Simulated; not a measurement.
# CH8AlBSi: a spread of methods and bases

How do the results and run time of CH8AlBSi respond when the settings are drawn wide?

Method: the settings change from run to run; program: unnamed code, Gaussian basis.

1 further run of the same task is left out (it didn't finish).

### Step 1. The molecule

The geometry comes from an earlier relaxation with PBE0-D4 in a triple-zeta def2 set; it is a stationary point, not always the lowest conformer.

SMILES `[AlH2][CH2]B[SiH3]`, 12 atoms, charge 0, spin multiplicity 1.

Atoms are counted from 1 here; the program's logs count them from 0.

Bond lengths: Al1–C2 1.996 Å, Al1–H5 1.582 Å, Al1–H6 1.582 Å, C2–B3 1.503 Å, C2–H7 1.099 Å, C2–H8 1.092 Å, B3–Si4 2.018 Å, B3–H9 1.203 Å, Si4–H10 1.494 Å, Si4–H11 1.492 Å, Si4–H12 1.492 Å. Angles: C2–Al1–H5 119.1°, C2–Al1–H6 118.5°, H5–Al1–H6 122.1°, Al1–C2–B3 99.5°, Al1–C2–H7 97.0°, Al1–C2–H8 105.0°, B3–C2–H7 117.4°, B3–C2–H8 119.8°, H7–C2–H8 113.0°, C2–B3–Si4 123.2°, C2–B3–H9 119.0°, Si4–B3–H9 117.4°, B3–Si4–H10 110.6°, B3–Si4–H11 110.4°, B3–Si4–H12 113.6°, H10–Si4–H11 106.8°, H10–Si4–H12 107.4°, H11–Si4–H12 107.9°.

### Step 2. revPBE/def2-mTZVP

This run has unrestricted orbitals, density fitting with def2-universal-jkfit, a point charge of 2.00 e beside it, relativity set to none, high accuracy.

in.yaml

```yaml
crystal:
  periodic: [false, false, false]
  atoms:
    - {symbol: Al, position_ang: [-1.472634, 1.062446, 0.764564]}
    - {symbol: C, position_ang: [-1.183456, -0.685828, -0.154756]}
    - {symbol: B, position_ang: [0.238774, -0.950487, 0.254599]}
    - {symbol: Si, position_ang: [1.827426, -0.090748, -0.645211]}
    - {symbol: H, position_ang: [-0.725535, 2.348585, 0.226275]}
    - {symbol: H, position_ang: [-2.536243, 1.134385, 1.933970]}
    - {symbol: H, position_ang: [-1.356192, -0.328096, -1.179519]}
    - {symbol: H, position_ang: [-1.982812, -1.333032, 0.211647]}
    - {symbol: H, position_ang: [0.449621, -1.616991, 1.233803]}
    - {symbol: H, position_ang: [2.518437, 0.845137, 0.292360]}
    - {symbol: H, position_ang: [2.827614, -1.126632, -1.035734]}
    - {symbol: H, position_ang: [1.472099, 0.686162, -1.868197]}
basis:
  gaussian: {orbitals: def2-mTZVP, fitting: {mean_field: def2-universal-jkfit}, point_charges: [{charge: 2.00, position_ang: [6.955, -0.545, -0.353]}]}
magnetization: {spin_polarized: true, initial_magnetization: 0}
hamiltonian: {xc: {name: revPBE}, pseudopotentials: {relativity: none}}
accuracy: high
```

The run is started by

```sh
$ dft run in.yaml --threads 2 --pin off --events-out ev --progress --plain --max-ram 4352MiB
```

The program printed:

```text
Functional definition: revPBE
  name "revPBE"
  cite "Zhang & Yang, Phys. Rev. Lett. 80, 890 (1998) doi:10.1103/PhysRevLett.80.890"
  cite "Perdew, Burke & Ernzerhof, Phys. Rev. Lett. 77, 3865 (1996) doi:10.1103/PhysRevLett.77.3865"
  parameter kappa = 1.245
  parameter beta = 0.06672455060314922
  exchange = pbe_x(kappa = kappa, mu = beta*pi^2/3)
  correlation = pbe_c(beta = beta)
550 factors; integrals over basis functions are off by at most 7.2e-1 eV
mean field evaluation 1: about -16304.6330 eV, gradient 4.4e1 eV
mean field evaluation 2: about -16276.8133 eV, gradient 7.4e1 eV
mean field evaluation 4: about -16314.4147 eV, gradient 5.8e0 eV
mean field evaluation 8: about -16314.6542 eV, gradient 8.1e-2 eV
mean field evaluation 16: about -16314.6542 eV, gradient 1.3e-6 eV
mean field -16314.65419364 eV, -599.5524831464 hartree, gradient 3.4e-8 eV, S^2 0.000000; 0 other end points of the search recorded, 0 dependent functions left out
reference -16314.65419986 eV, -599.5524833752 hartree; 23, 23 occupied and 83, 83 virtual orbitals, 550 factors
Total energy: -16314.65419986 eV, -599.5524833752 hartree
```

Run time: 4.9 s. Hardware: 2 threads of Arm Neoverse V2, shared host.

⟨S²⟩ 0.000.

### Step 3. CCSD(T)/6-31G

Options: multiplicity 3, atoms shaken by 0.03 Å, correlated electrons set to all.

in.yaml

```yaml
crystal:
  periodic: [false, false, false]
  atoms:
    - {symbol: Al, position_ang: [-1.463504, 1.026357, 0.778475]}
    - {symbol: C, position_ang: [-1.195462, -0.676517, -0.131235]}
    - {symbol: B, position_ang: [0.280951, -0.920407, 0.271879]}
    - {symbol: Si, position_ang: [1.909397, -0.073903, -0.674010]}
    - {symbol: H, position_ang: [-0.744502, 2.352823, 0.213852]}
    - {symbol: H, position_ang: [-2.491598, 1.188165, 1.905806]}
    - {symbol: H, position_ang: [-1.390670, -0.348423, -1.190352]}
    - {symbol: H, position_ang: [-1.957043, -1.367628, 0.178085]}
    - {symbol: H, position_ang: [0.451071, -1.595941, 1.151989]}
    - {symbol: H, position_ang: [2.527223, 0.820130, 0.300165]}
    - {symbol: H, position_ang: [2.841845, -1.110655, -1.022502]}
    - {symbol: H, position_ang: [1.441097, 0.703927, -1.844231]}
basis:
  gaussian: {orbitals: 6-31G}
magnetization: {spin_polarized: true, initial_magnetization: 2}
hamiltonian: {xc: {name: HF}}
correlation: {method: ccsd_t, electrons: all}
```

Same command.

The program printed, shortened:

```text
Functional definition: HF
  name "HF"
  cite "Fock, Z. Phys. 61, 126 (1930) doi:10.1007/BF01340294"
  parent pbe
[...]
787 factors; integrals over basis functions are off by at most 1.8e-4 eV
[...]
mean field -16265.33091009 eV, -597.7398859086 hartree, gradient 3.7e-6 eV, S^2 2.014473; 8 other end points of the search recorded, 0 dependent functions left out
determinant -16265.33091009 eV, -597.7398859086 hartree, with singles and doubles -16273.44299214 eV, -598.0379994252 hartree
determinant -16265.33008515 eV, -597.7398555925 hartree, with singles and doubles -16273.38000776 eV, -598.0356847920 hartree
determinant -16265.12659092 eV, -597.7323773176 hartree, with singles and doubles -16273.46960347 eV, -598.0389773736 hartree
determinant -16265.33091009 eV, -597.7398859086 hartree, with singles and doubles -16273.47072434 eV, -598.0390185648 hartree
determinant -16265.33008515 eV, -597.7398555925 hartree, with singles and doubles -16273.44827806 eV, -598.0381936794 hartree
determinant -16265.12659092 eV, -597.7323773176 hartree, with singles and doubles -16273.47906324 eV, -598.0393250139 hartree
[...]
reference -16265.12659092 eV, -597.7323773177 hartree; 24, 22 occupied and 36, 38 virtual orbitals, 787 factors
second order -6.81583358 eV of doubles, -0.00000000 eV of singles
cycle   1  -8.35246761 eV  change    4.7e-6 eV  update   6.2e-6
perturbative correction -0.24657706 eV, -0.0090615398 hartree
Total energy: -16273.72563560 eV, -598.0483863807 hartree
```

Run time: 58 s. Hardware: 2 threads of Arm Neoverse V2, shared host; peak memory 0.46 GiB.

⟨S²⟩ 2.016, T1 0.027.

### Step 4. HSE06/x2c-TZVPPall

Set apart from the defaults: atoms shaken by 0.15 Å, a point charge of -1.00 e beside it, the search for lower states set to full.

in.yaml

```yaml
crystal:
  periodic: [false, false, false]
  atoms:
    - {symbol: Al, position_ang: [-1.543599, 1.107820, 0.772461]}
    - {symbol: C, position_ang: [-1.331142, -0.761637, -0.221615]}
    - {symbol: B, position_ang: [0.347133, -1.212226, 0.331277]}
    - {symbol: Si, position_ang: [1.825770, -0.045844, -0.664969]}
    - {symbol: H, position_ang: [-0.522082, 2.183752, 0.181915]}
    - {symbol: H, position_ang: [-2.476779, 1.174449, 2.173577]}
    - {symbol: H, position_ang: [-1.480301, -0.143795, -1.261117]}
    - {symbol: H, position_ang: [-1.854145, -1.400604, 0.389999]}
    - {symbol: H, position_ang: [0.541847, -1.522458, 1.277643]}
    - {symbol: H, position_ang: [2.640852, 0.975591, 0.257733]}
    - {symbol: H, position_ang: [2.812006, -1.309294, -1.197270]}
    - {symbol: H, position_ang: [1.440953, 0.678998, -1.909810]}
basis:
  gaussian: {orbitals: x2c-TZVPPall, point_charges: [{charge: -1.00, position_ang: [6.203, -0.671, -0.815]}]}
hamiltonian: {xc: {name: HSE06}}
scf: {lower_state_search: full}
output: {forces: true}
```

The command is unchanged.

The program printed, shortened:

```text
Functional definition: HSE06
  name "HSE06"
  cite "Heyd, Scuseria & Ernzerhof, J. Chem. Phys. 118, 8207 (2003) doi:10.1063/1.1564060"
  cite "Krukau, Vydrov, Izmaylov & Scuseria, J. Chem. Phys. 125, 224106 (2006) doi:10.1063/1.2404663"
  cite "Heyd & Scuseria, J. Chem. Phys. 120, 7274 (2004) doi:10.1063/1.1668634"
  cite "Ernzerhof & Perdew, J. Chem. Phys. 109, 3313 (1998) doi:10.1063/1.476928"
  cite "Perdew, Burke & Ernzerhof, Phys. Rev. Lett. 77, 3865 (1996) doi:10.1103/PhysRevLett.77.3865"
  parent pbe
[...]
  # The whole range is PBE's own exchange, as in plane waves. The composition of these papers is wPBEh.
[...]
1410 factors; their error is unknown
139 factors; integrals over basis functions are off by at most 8.9e-7 eV
[...]
Atom 2 at     0.347133    -1.212226     0.331277 Å, force    -3.484173     6.555946    -8.310238 eV/Å
Atom 3 at     1.825770    -0.045844    -0.664969 Å, force     1.819370    -2.267864     0.411797 eV/Å
Atom 4 at    -0.522082     2.183752     0.181915 Å, force    -0.473414     0.243079     0.118581 eV/Å
Atom 5 at    -2.476779     1.174449     2.173577 Å, force     0.433778     0.202483    -0.961691 eV/Å
Atom 6 at    -1.480301    -0.143795    -1.261117 Å, force     0.014975    -2.581694     2.217808 eV/Å
Atom 7 at    -1.854145    -1.400604     0.389999 Å, force    -2.733318    -1.544382     0.132836 eV/Å
Atom 8 at     0.541847    -1.522458     1.277643 Å, force     0.904960    -3.007442     6.140805 eV/Å
Atom 9 at     2.640852     0.975591     0.257733 Å, force    -0.847181    -1.087038    -0.808640 eV/Å
Atom 10 at     2.812006    -1.309294    -1.197270 Å, force    -1.037170     1.875469     0.670560 eV/Å
Atom 11 at     1.440953     0.678998    -1.909810 Å, force    -0.314107     0.019457     0.139730 eV/Å
Dipole moment:     0.027621     0.026311    -0.003094 e Å
```

It took 8 s on 2 threads of Arm Neoverse V2, shared host; peak memory 0.76 GiB.

Largest force 11.144 eV/Å, dipole 0.18 D.

### Step 5. B2PLYP/ANO-RCC-VTZP

Set apart from the defaults: unrestricted orbitals.

in.yaml

```yaml
crystal:
  periodic: [false, false, false]
  atoms:
    - {symbol: Al, position_ang: [-1.472634, 1.062446, 0.764564]}
    - {symbol: C, position_ang: [-1.183456, -0.685828, -0.154756]}
    - {symbol: B, position_ang: [0.238774, -0.950487, 0.254599]}
    - {symbol: Si, position_ang: [1.827426, -0.090748, -0.645211]}
    - {symbol: H, position_ang: [-0.725535, 2.348585, 0.226275]}
    - {symbol: H, position_ang: [-2.536243, 1.134385, 1.933970]}
    - {symbol: H, position_ang: [-1.356192, -0.328096, -1.179519]}
    - {symbol: H, position_ang: [-1.982812, -1.333032, 0.211647]}
    - {symbol: H, position_ang: [0.449621, -1.616991, 1.233803]}
    - {symbol: H, position_ang: [2.518437, 0.845137, 0.292360]}
    - {symbol: H, position_ang: [2.827614, -1.126632, -1.035734]}
    - {symbol: H, position_ang: [1.472099, 0.686162, -1.868197]}
basis:
  gaussian: {orbitals: ANO-RCC-VTZP}
magnetization: {spin_polarized: true, initial_magnetization: 0}
hamiltonian: {xc: {name: B2PLYP}}
output: {forces: true}
```

Launched as before.

The program printed, shortened:

```text
Functional definition: B2PLYP
  name "B2PLYP"
  cite "Grimme, J. Chem. Phys. 124, 034108 (2006) doi:10.1063/1.2148954"
  cite "Becke, Phys. Rev. A 38, 3098 (1988) doi:10.1103/PhysRevA.38.3098"
  cite "Lee, Yang & Parr, Phys. Rev. B 37, 785 (1988) doi:10.1103/PhysRevB.37.785"
[...]
1406 factors; integrals over basis functions are off by at most 1.1e-3 eV
[...]
mean field -16334.88429853 eV, -600.2959257887 hartree, gradient 7.9e-6 eV, S^2 0.000000; 0 other end points of the search recorded, 0 dependent functions left out
12 core orbitals not correlated: weight in the atoms' cores, before any rotation towards them, 1.000 or more for the frozen orbitals, at most 0.000 for the correlated occupied ones
reference -16334.88451699 eV, -600.2959338169 hartree; 11, 11 occupied and 217, 217 virtual orbitals, 1406 factors
second order -16.47069985 eV of doubles, -0.00000000 eV of singles
[...]
Atom 2 at     0.238774    -0.950487     0.254599 Å, force     0.049305    -0.155026     0.126933 eV/Å
Atom 3 at     1.827426    -0.090748    -0.645211 Å, force     0.210267     0.059307    -0.084096 eV/Å
Atom 4 at    -0.725535     2.348585     0.226275 Å, force    -0.070835    -0.109396     0.052286 eV/Å
Atom 5 at    -2.536243     1.134385     1.933970 Å, force     0.095521     0.004094    -0.096486 eV/Å
Atom 6 at    -1.356192    -0.328096    -1.179519 Å, force     0.007336    -0.065000     0.107160 eV/Å
Atom 7 at    -1.982812    -1.333032     0.211647 Å, force     0.089961     0.066542    -0.057197 eV/Å
Atom 8 at     0.449621    -1.616991     1.233803 Å, force    -0.034365     0.089774    -0.122248 eV/Å
Atom 9 at     2.518437     0.845137     0.292360 Å, force    -0.061618    -0.081713    -0.090114 eV/Å
Atom 10 at     2.827614    -1.126632    -1.035734 Å, force    -0.092854     0.097337     0.029287 eV/Å
Atom 11 at     1.472099     0.686162    -1.868197 Å, force     0.030700    -0.074778     0.113939 eV/Å
Dipole moment:    -0.400741     0.006696     0.003475 e Å
```

Wall time 63 s (2 threads of Arm Neoverse V2, shared host); peak memory 1.4 GiB.

Largest force 0.248 eV/Å, dipole 1.93 D, ⟨S²⟩ 0.000.

### Step 6. wB97X-V/def2-SVP

Options: unrestricted orbitals.

in.yaml: that of step 5 with these lines changed.

```diff
@@ -16,5 +16,4 @@
 basis:
-  gaussian: {orbitals: ANO-RCC-VTZP}
+  gaussian: {orbitals: def2-SVP}
 magnetization: {spin_polarized: true, initial_magnetization: 0}
-hamiltonian: {xc: {name: B2PLYP}}
-output: {forces: true}
+hamiltonian: {xc: {name: wB97X-V}}
```

The command is unchanged.

The program printed, shortened:

```text
Functional definition: wB97X-V
  name "wB97X-V"
  cite "Mardirossian & Head-Gordon, Phys. Chem. Chem. Phys. 16, 9904 (2014) doi:10.1039/C3CP54374A"
  cite "Becke, J. Chem. Phys. 107, 8554 (1997) doi:10.1063/1.475007"
  cite "Vydrov & Van Voorhis, J. Chem. Phys. 133, 244103 (2010) doi:10.1063/1.3521275"
[...]
      + integral(e_c_pw_opposite_spin*poly(b97_u_opposite, cos0, cos1)) + vv10(b, c)
1028 factors; integrals over basis functions are off by at most 1.2e-3 eV
374 factors; integrals over basis functions are off by at most 9.1e-6 eV
[...]
mean field -16308.65304162 eV, -599.3319448776 hartree, gradient 8.9e-6 eV, S^2 0.000000; 0 other end points of the search recorded, 0 dependent functions left out
reference -16308.65303938 eV, -599.3319447950 hartree; 23, 23 occupied and 81, 81 virtual orbitals, 1028 factors
Total energy: -16308.65303938 eV, -599.3319447950 hartree
```

It took 12 s on 2 threads of Arm Neoverse V2, shared host; peak memory 0.46 GiB.

⟨S²⟩ 0.000.

(Part 1 of 2 ends here.)
